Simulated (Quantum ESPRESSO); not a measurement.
# WAu (F-43m) in Quantum ESPRESSO: further runs

The runs below take WAu through single point, with vdW-DF3-opt1, PBEsol.

Program: Quantum ESPRESSO 7.5. These are calculated values, not measurements. Logs are shortened: lines on timing, memory, paths and dates and some standing lists are left out, and cuts for length are marked.

### 1 The crystal as given

Symmetry: F-43m, No. 216, cubic system. Conventional cell: a = 5.496 Å, b = 5.496 Å, c = 5.496 Å, α = 90.00°, β = 90.00°, γ = 90.00°. Around W (site symmetry -43m) lie 4 Au at 2.38 Å. Au (site symmetry -43m) has 4 W at 2.38 Å as nearest neighbours.

The cell was built by a generator and needn't be a form met in nature.

### 2 Single point, vdW-DF3-opt1

Contents of pw.in:

```
&CONTROL
  calculation = 'scf'
  prefix = 'pwscf'
  outdir = './tmp'
  pseudo_dir = './pseudo'
  tprnfor = .true.
  tstress = .true.
  disk_io = 'nowf'
/
&SYSTEM
  ibrav = 0
  nat = 2
  ntyp = 2
  ecutwfc = 68
  nbnd = 24
  input_dft = 'vdw-df3-opt1'
  occupations = 'smearing'
  smearing = 'fd'
  degauss = 0.01469973
/
&ELECTRONS
  conv_thr = 4d-10
  electron_maxstep = 120
  mixing_beta = 0.5
/
ATOMIC_SPECIES
W    183.8400 74_W_14_2.3_2.5_pbe_n_v1.0.upf
Au   196.9666 79_Au_19_2.4_2.5_pbe_n_v1.0.upf
CELL_PARAMETERS angstrom
   0.0000000000    2.7479792600    2.7479792600
   2.7479792600    0.0000000000    2.7479792600
   2.7479792600    2.7479792600    0.0000000000
ATOMIC_POSITIONS crystal
W      0.0000000000    0.0000000000    0.0000000000
Au     0.7500000000    0.7500000000    0.7500000000
K_POINTS automatic
8 8 8 0 0 0
```

Potentials or basis: SPMS 1.0 PBE.

Started as:

```console
OMP_NUM_THREADS=1 pw.x -in pw.in > pw.out
```

pw.out:

```text
This program is part of the open-source Quantum ESPRESSO suite
     for quantum simulation of materials; please cite
         "P. Giannozzi et al., J. Phys.:Condens. Matter 21 395502 (2009);
         "P. Giannozzi et al., J. Phys.:Condens. Matter 29 465901 (2017);
         "P. Giannozzi et al., J. Chem. Phys. 152 154105 (2020);
     in publications or presentations arising from this work. More details at

     IMPORTANT: XC functional enforced from input :
     Exchange-correlation= VDW-DF3-OPT1
                           (   1   4  45   0   3   0   0)
     Any further DFT definition will be discarded
     Please, verify this is what you really want

     Message from routine setup:
     using ibrav=0 with symmetry is DISCOURAGED, use correct ibrav instead

     G-vector sticks info
     --------------------
     sticks:   dense  smooth     PW     G-vecs:    dense   smooth      PW
     Sum        1015    1015    301                21187    21187    3479

     Using Slab Decomposition

     bravais-lattice index     =            0
     lattice parameter (alat)  =       7.3439  a.u.
     unit-cell volume          =     280.0702 (a.u.)^3
     number of atoms/cell      =            2
     number of atomic types    =            2
     number of electrons       =        33.00
     number of Kohn-Sham states=           24
     kinetic-energy cutoff     =      68.0000  Ry
     charge density cutoff     =     272.0000  Ry
     scf convergence threshold =      4.0E-10
     mixing beta               =       0.5000
     number of iterations used =            8  plain     mixing
     Exchange-correlation= VDW-DF3-OPT1
                           (   1   4  45   0   3   0   0)

     celldm(1)=   7.343909  celldm(2)=   0.000000  celldm(3)=   0.000000
     celldm(4)=   0.000000  celldm(5)=   0.000000  celldm(6)=   0.000000

     crystal axes: (cart. coord. in units of alat)
               a(1) = (   0.000000   0.707107   0.707107 )
               a(2) = (   0.707107   0.000000   0.707107 )
               a(3) = (   0.707107   0.707107   0.000000 )

     reciprocal axes: (cart. coord. in units 2 pi/alat)
               b(1) = ( -0.707107  0.707107  0.707107 )
               b(2) = (  0.707107 -0.707107  0.707107 )
               b(3) = (  0.707107  0.707107 -0.707107 )

     PseudoPot. # 1 for W  read from file:
     74_W_14_2.3_2.5_pbe_n_v1.0.upf
     Pseudo is Norm-conserving + core correction, Zval = 14.0
     Generated using ONCVPSP code by D. R. Hamann
     Using radial grid of 1408 points,  8 beta functions with:
                l(1) =   0
                l(2) =   0
                l(3) =   1
[... 79 lines left out ...]
     %                                                                      %
     % If you are calculating stress with vdW-DF, please also cite:         %
     %                                                                      %
     %   R. Sabatini et al., J. Phys.: Condens. Matter 24, 424209 (2012).   %
     %                                                                      %
     %%%%%%%%%%%%%%%%%%%%%%%%%%%%%%%%%%%%%%%%%%%%%%%%%%%%%%%%%%%%%%%%%%%%%%%%

     %%%%%%%%%%%%%%%%%%%%%%%%%%%%%%%%%%%%%%%%%%%%%%%%%%%%%%%%%%%%%%%%%%%%%%%%
     %                                                                      %
     %  vdW-DF NEWS:                                                        %
     %                                                                      %
     %  * vdW-DF3 is now available. DOI: 10.1021/acs.jctc.0c00471           %
     %    use with input_dft = 'vdW-DF3-opt1' or 'vdW-DF3-opt2'             %
     %                                                                      %
     %  * Unscreened and range-separated hybrid vdW-DF-cx functionals       %
     %    DOI: 10.1063/1.4986522 and 10.1088/1361-648X/ac2ad2               %
     %    use with input_dft = 'vdW-DF-cx0'    and 'vdW-DF-ahcx'            %
     %  * Unscreened and range-separated hybrid vdW-DF2-b86r functionals    %
     %    DOI: 10.1063/1.4986522 and DOI: 10.1103/PhysRevX.12.041003        %
     %    use with input_dft = 'vdW-DF2-br0' and 'vdW-DF2-ahbr'             %
     %                                                                      %
     %%%%%%%%%%%%%%%%%%%%%%%%%%%%%%%%%%%%%%%%%%%%%%%%%%%%%%%%%%%%%%%%%%%%%%%%

     Starting wfcs are   20 randomized atomic wfcs +    4 random wfcs

     Self-consistent Calculation

     iteration #  1     ecut=    68.00 Ry     beta= 0.50
     Davidson diagonalization with overlap
     ethr =  1.00E-02,  avg # of iterations =  4.9

     total energy              =    -438.25586207 Ry
     estimated scf accuracy    <       0.58650284 Ry
[... 64 lines left out ...]
     iteration # 11     ecut=    68.00 Ry     beta= 0.50
     Davidson diagonalization with overlap
     ethr =  1.83E-12,  avg # of iterations =  2.0

     End of self-consistent calculation

          k = 0.0000 0.0000 0.0000 (  2685 PWs)   bands (ev):

   -90.8556 -57.4915 -42.4313 -42.4313 -42.4313 -21.8175 -21.8175 -21.8175
     7.9109   9.7671   9.7671  10.1151  10.1151  10.1151  15.5477  15.5477
    15.5477  18.5632  18.5632  25.7024  28.2383  28.2383  28.2383  28.3083
[... 111 lines left out ...]
   -90.8555 -57.4952 -42.4372 -42.4351 -42.4190 -21.8509 -21.8112 -21.8057
     9.1270   9.5294   9.7840  10.1552  10.7006  11.9798  14.1174  16.1773
    16.9908  18.1360  18.5821  19.2569  20.4090  21.8955  27.3889  30.3030

          k =-0.7071 0.0000 0.0000 (  2650 PWs)   bands (ev):

   -90.8555 -57.4953 -42.4359 -42.4359 -42.4195 -21.8605 -21.8038 -21.8038
     9.2106   9.4691   9.9586   9.9586  10.7583  12.1846  13.2263  16.7868
    17.9409  18.4017  18.4017  20.0938  20.1622  20.1622  26.9046  27.8808

          k = 0.3536 0.1768 0.0000 (  2645 PWs)   bands (ev):
[... 31 lines left out ...]
   -90.8555 -57.4950 -42.4371 -42.4347 -42.4196 -21.8452 -21.8156 -21.8063
     9.2293   9.3918   9.7838  10.2980  10.5843  11.6741  14.8361  15.2728
    16.6669  18.1858  18.7964  19.4598  20.6927  22.6757  28.1415  30.3279

          k =-0.7071 0.1768-0.0000 (  2648 PWs)   bands (ev):

   -90.8555 -57.4953 -42.4365 -42.4359 -42.4189 -21.8552 -21.8091 -21.8038
     9.2043   9.3361   9.8929  10.1872  10.7128  12.1255  13.6921  16.2292
    17.7792  18.4524  18.7119  19.2458  19.9328  20.8555  28.0242  28.6298

          k =-0.7071 0.3536 0.0000 (  2656 PWs)   bands (ev):

   -90.8555 -57.4953 -42.4371 -42.4359 -42.4183 -21.8481 -21.8162 -21.8038
     9.1978   9.2480   9.8339  10.4611  10.5797  12.0646  14.6475  15.1395
    17.6594  18.5343  18.9389  19.1844  19.5037  21.0261  30.0090  30.2329

     the Fermi energy is    16.5550 ev

!    total energy              =    -438.51587823 Ry
     estimated scf accuracy    <          6.6E-11 Ry
     smearing contrib. (-TS)   =      -0.01657698 Ry
     internal energy E=F+TS    =    -438.49930125 Ry

     The total energy is F=E-TS. E is the sum of the following terms:
     one-electron contribution =    -168.51905920 Ry
     hartree contribution      =      96.04748743 Ry
     xc contribution           =     -79.06072377 Ry
     ewald contribution        =    -286.96700570 Ry

     convergence has been achieved in  11 iterations

     Forces acting on atoms (cartesian axes, Ry/au):

     atom    1 type  1   force =     0.00000000    0.00000000   -0.00000000
     atom    2 type  2   force =     0.00000000   -0.00000000   -0.00000000

     Total force =     0.000000     Total SCF correction =     0.000000

     Computing stress (Cartesian axis) and pressure

          total   stress  (Ry/bohr**3)                   (kbar)     P=      290.15
   0.00197240   0.00000000   0.00000000          290.15        0.00        0.00
   0.00000000   0.00197240   0.00000000            0.00      290.15        0.00
   0.00000000   0.00000000   0.00197240            0.00        0.00      290.15

=------------------------------------------------------------------------------=
   JOB DONE.
=------------------------------------------------------------------------------=
```

Wall time 69 s (1 thread of AMD EPYC 9R45 (Zen 5), shared host); peak memory 0.12 GiB.

Results:

* Free energy: -5966.3125 eV
* Pressure: 29.0 GPa
* Band gap on the k mesh: none (metal or under the smearing width)

Caveat: the potentials were made for another functional, which shifts forces and pressure; the pressure on the cell as given is tens of GPa. Spin-orbit coupling is left out, which matters for the levels of Au, W.

### 3 Single point, PBEsol

Contents of run.py:

```python
import numpy as np
from ase.calculators.espresso import Espresso, EspressoProfile
from ase.io import read

atoms = read('POSCAR')

input_data = {
    'control': {'calculation': 'scf', 'prefix': 'pwscf', 'outdir': './tmp', 'tprnfor': True, 'tstress': True, 'disk_io': 'nowf'},
    'system': {'ecutwfc': 76.0, 'nbnd': 24, 'occupations': 'smearing', 'smearing': 'fd', 'degauss': 0.01469973},
    'electrons': {'conv_thr': 4e-10, 'electron_maxstep': 120, 'mixing_beta': 0.5},
}
pseudopotentials = {'W': 'W.upf', 'Au': 'Au.upf'}
profile = EspressoProfile(command='pw.x', pseudo_dir='pseudo')
dft = Espresso(profile=profile, input_data=input_data, pseudopotentials=pseudopotentials, kpts=(8, 8, 8), koffset=(0, 0, 0))
atoms.calc = dft

print(f'energy {atoms.get_potential_energy():.8f} eV')
print('forces (eV/A)')
print(np.round(atoms.get_forces(), 6))
print('stress (eV/A^3, Voigt)')
print(np.round(atoms.get_stress(), 8))
print(f'Fermi level {dft.get_fermi_level():.4f} eV')
```

Contents of POSCAR:

```
WAu
1.0
    0.0000000000      2.7479792600      2.7479792600
    2.7479792600      0.0000000000      2.7479792600
    2.7479792600      2.7479792600      0.0000000000
W Au
1 1
Direct
    0.0000000000      0.0000000000      0.0000000000
    0.7500000000      0.7500000000      0.7500000000
```

Potentials or basis: PseudoDojo 0.4 SR PBEsol stringent.

Started as:

```console
OMP_NUM_THREADS=1 python run.py
```

Output:

```text
energy -6070.67751747 eV
forces (eV/A)
[[-0.  0.  0.]
 [-0. -0.  0.]]
stress (eV/A^3, Voigt)
[-0.1640968 -0.1640968 -0.1640968  0.         0.         0.       ]
Fermi level 16.3554 eV
```

espresso.pwi:

```text
&CONTROL
   calculation      = 'scf'
   tstress          = .true.
   tprnfor          = .true.
   outdir           = './tmp'
   prefix           = 'pwscf'
   disk_io          = 'nowf'
   pseudo_dir       = 'pseudo'
/
&SYSTEM
   nbnd             = 24
   ecutwfc          = 76.0
   occupations      = 'smearing'
   degauss          = 0.01469973
   smearing         = 'fd'
   ntyp             = 2
   nat              = 2
   ibrav            = 0
/
&ELECTRONS
   electron_maxstep = 120
   conv_thr         = 4e-10
   mixing_beta      = 0.5
/
&IONS
/
&CELL
/
&FCP
/
&RISM
/
ATOMIC_SPECIES
W 183.84 W.upf
Au 196.966569 Au.upf

K_POINTS automatic
8 8 8  0 0 0

CELL_PARAMETERS angstrom
0.00000000000000 2.74797926000000 2.74797926000000
2.74797926000000 0.00000000000000 2.74797926000000
2.74797926000000 2.74797926000000 0.00000000000000

ATOMIC_POSITIONS angstrom
W 0.0000000000 0.0000000000 0.0000000000  
Au 4.1219688900 4.1219688900 4.1219688900
```

espresso.pwo:

```text
This program is part of the open-source Quantum ESPRESSO suite
     for quantum simulation of materials; please cite
         "P. Giannozzi et al., J. Phys.:Condens. Matter 21 395502 (2009);
         "P. Giannozzi et al., J. Phys.:Condens. Matter 29 465901 (2017);
         "P. Giannozzi et al., J. Chem. Phys. 152 154105 (2020);
[... 393 lines left out ...]
  -0.00000000   0.00178724  -0.00000000           -0.00      262.91       -0.00
  -0.00000000  -0.00000000   0.00178724           -0.00       -0.00      262.91

=------------------------------------------------------------------------------=
   JOB DONE.
=------------------------------------------------------------------------------=
```

Wall time 20 s (1 thread of AMD EPYC 9R45 (Zen 5), shared host); peak memory 0.1 GiB.

What came out:

- Free energy: -6070.6780 eV
- Pressure: 26.3 GPa
- Band gap on the k mesh: none (metal or under the smearing width)

Caveat: so large a pressure means that the cell lies far from this level's equilibrium, or that cutoff or potentials fall short.
